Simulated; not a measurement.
# CoF (septet): one geometry, many settings

Aim: run CoF (septet) at one geometry under a spread of methods and options, and see what each costs and gives.

The runs use an electronic-structure code, Gaussian basis; the settings change from run to run.

16 further runs of the same task are left out: 2 for a known fault of the program, 5 that didn't finish, 9 set aside as unsound or not needed.

### 1 The geometry

The geometry is a PBE0/def2-TZVP stationary point (not a proven minimum) of the parent state, kept for this charge and spin.

2 atoms, charge 0, spin multiplicity 7.

Atoms are counted from 1 here; the program's logs count them from 0.

Bond lengths: Co1–F2 1.776 Å.

Coordinates:

```xyz
2
CoF
Co    0.00000    0.00000    0.00000
F     0.00000    0.00000    1.77560
```

### 2 HF/def2-SVP

Contents of in.yaml:

```yaml
crystal:
  periodic: [false, false, false]
  atoms:
    - {symbol: Co, position_ang: [0.000000, 0.000000, 0.000000]}
    - {symbol: F, position_ang: [0.000000, 0.000000, 1.775600]}
basis:
  gaussian: {orbitals: def2-SVP}
magnetization: {spin_polarized: false, initial_magnetization: 6}
hamiltonian: {xc: hf}
output: {orbitals: {seedname: orbitals}}
```

Run with:

```bash
> dft run in.yaml --threads 1 --pin off --events-out ev --progress --plain --max-ram 2393MiB
```

The program printed:

```text
Functional definition: HF
  name "HF"
  cite "Fock, Z. Phys. 61, 126 (1930) doi:10.1007/BF01340294"
  parent pbe
  exchange = exact_x
  correlation = 0
462 factors; integrals over basis functions are off by at most 5.9e-4 eV
mean field evaluation 1: about -40273.6720 eV, gradient 4.8e1 eV
mean field evaluation 2: about -40273.8267 eV, gradient 4.8e1 eV
mean field evaluation 4: about -40275.1714 eV, gradient 4.4e1 eV
mean field evaluation 8: about -40275.0128 eV, gradient 3.5e1 eV
mean field evaluation 16: about -40279.5756 eV, gradient 7.4e-2 eV
mean field evaluation 32: about -40237.6582 eV, gradient 4.7e1 eV
mean field evaluation 64: about -40199.1699 eV, gradient 8.8e1 eV
mean field evaluation 96: about -40281.4881 eV, gradient 6.2e0 eV
mean field evaluation 128: about -40280.0085 eV, gradient 9.4e0 eV
mean field evaluation 160: about -40273.6720 eV, gradient 4.8e1 eV
mean field evaluation 192: about -40282.5934 eV, gradient 7.8e0 eV
mean field evaluation 224: about -40282.6695 eV, gradient 5.8e-1 eV
mean field evaluation 256: about -40282.7487 eV, gradient 2.3e-1 eV
mean field evaluation 288: about -40282.1469 eV, gradient 1.8e0 eV
mean field evaluation 320: about -40282.5421 eV, gradient 3.2e0 eV
mean field evaluation 352: about -40282.1847 eV, gradient 5.7e-1 eV
mean field evaluation 384: about -40281.7822 eV, gradient 1.0e0 eV
mean field evaluation 416: about -40278.6652 eV, gradient 2.1e1 eV
mean field evaluation 448: about -40281.0183 eV, gradient 1.3e0 eV
mean field evaluation 480: about -40280.7395 eV, gradient 7.7e-1 eV
mean field evaluation 512: about -40282.1027 eV, gradient 6.5e0 eV
mean field evaluation 544: about -40272.2248 eV, gradient 6.1e1 eV
mean field evaluation 576: about -40280.4491 eV, gradient 9.0e0 eV
mean field evaluation 608: about -40281.3865 eV, gradient 7.3e-3 eV
mean field evaluation 640: about -40274.7367 eV, gradient 5.2e1 eV
mean field -40282.75858153 eV, -1480.3640732367 hartree, gradient 1.0e-5 eV, S^2 12.000000; 10 other end points of the search recorded, 0 dependent functions left out
reference -40282.75858153 eV, -1480.3640732367 hartree; 21, 15 occupied and 24, 30 virtual orbitals, 462 factors
Total energy: -40282.75858153 eV, -1480.3640732367 hartree
```

Run time: 3.7 s. Hardware: 1 thread of Arm Neoverse V2, shared host.

### 3 CASSCF(10,8)/def2-SVP

in.yaml, as its differences from that of step 2:

```diff
@@ -8,3 +8,2 @@
 magnetization: {spin_polarized: false, initial_magnetization: 6}
-hamiltonian: {xc: hf}
-output: {orbitals: {seedname: orbitals}}
+correlation: {active_space: {window: {electrons: 10, orbitals: 8}}}
```

Launched as before.

The program printed:

```text
Functional definition: HF
  name "HF"
  cite "Fock, Z. Phys. 61, 126 (1930) doi:10.1007/BF01340294"
  parent pbe
  exchange = exact_x
  correlation = 0
462 factors; integrals over basis functions are off by at most 5.9e-4 eV
mean field evaluation 1: about -40273.6720 eV, gradient 4.8e1 eV
mean field evaluation 2: about -40273.8267 eV, gradient 4.8e1 eV
mean field evaluation 4: about -40275.1714 eV, gradient 4.4e1 eV
mean field evaluation 8: about -40275.0128 eV, gradient 3.5e1 eV
mean field evaluation 16: about -40279.5756 eV, gradient 7.4e-2 eV
mean field evaluation 32: about -40273.6720 eV, gradient 4.8e1 eV
mean field evaluation 64: about -40280.8500 eV, gradient 2.1e-4 eV
mean field evaluation 96: about -40281.3209 eV, gradient 3.9e-4 eV
mean field evaluation 128: about -40281.3865 eV, gradient 1.4e-5 eV
mean field evaluation 160: about -40281.6562 eV, gradient 7.8e-3 eV
mean field evaluation 192: about -40281.3209 eV, gradient 2.0e-6 eV
mean field evaluation 224: about -40281.6682 eV, gradient 1.2e-1 eV
mean field evaluation 256: about -40281.4649 eV, gradient 9.1e-1 eV
mean field evaluation 288: about -40281.6682 eV, gradient 7.2e-2 eV
mean field evaluation 320: about -40281.1653 eV, gradient 1.0e0 eV
mean field evaluation 352: about -40281.6229 eV, gradient 3.3e-1 eV
mean field evaluation 384: about -40280.9254 eV, gradient 9.5e-1 eV
mean field evaluation 416: about -40280.8427 eV, gradient 3.5e-1 eV
mean field evaluation 448: about -40281.6577 eV, gradient 2.7e-1 eV
mean field evaluation 480: about -40282.7424 eV, gradient 2.9e0 eV
mean field evaluation 512: about -40282.6067 eV, gradient 8.9e-1 eV
mean field evaluation 544: about -40282.7542 eV, gradient 1.2e0 eV
mean field evaluation 576: about -40282.6982 eV, gradient 3.2e-2 eV
mean field evaluation 608: about -40278.5734 eV, gradient 2.3e1 eV
mean field evaluation 640: about -40281.2654 eV, gradient 4.8e-1 eV
mean field evaluation 672: about -40280.9964 eV, gradient 5.2e-5 eV
mean field evaluation 704: about -40281.2690 eV, gradient 1.2e-4 eV
mean field evaluation 736: about -40282.1027 eV, gradient 6.5e0 eV
mean field evaluation 768: about -40281.3209 eV, gradient 2.7e-6 eV
mean field -40282.75858153 eV, -1480.3640732367 hartree, gradient 2.0e-6 eV, S^2 12.000000; 40 other end points of the search recorded, 0 dependent functions left out
reference -40282.75858153 eV, -1480.3640732367 hartree; 21, 15 occupied and 24, 30 virtual orbitals, 462 factors
state -40282.98819116 eV, -1480.3725112349 hartree
Total energy: -40282.98819116 eV, -1480.3725112349 hartree
```

It took 25 s on 1 thread of Arm Neoverse V2, shared host.

From the report: 28 determinants; active occupations 2.00, 2.00, 1.00, 1.00, 1.00, 1.00, 1.00, 1.00.

(Part 1 of 2 ends here.)
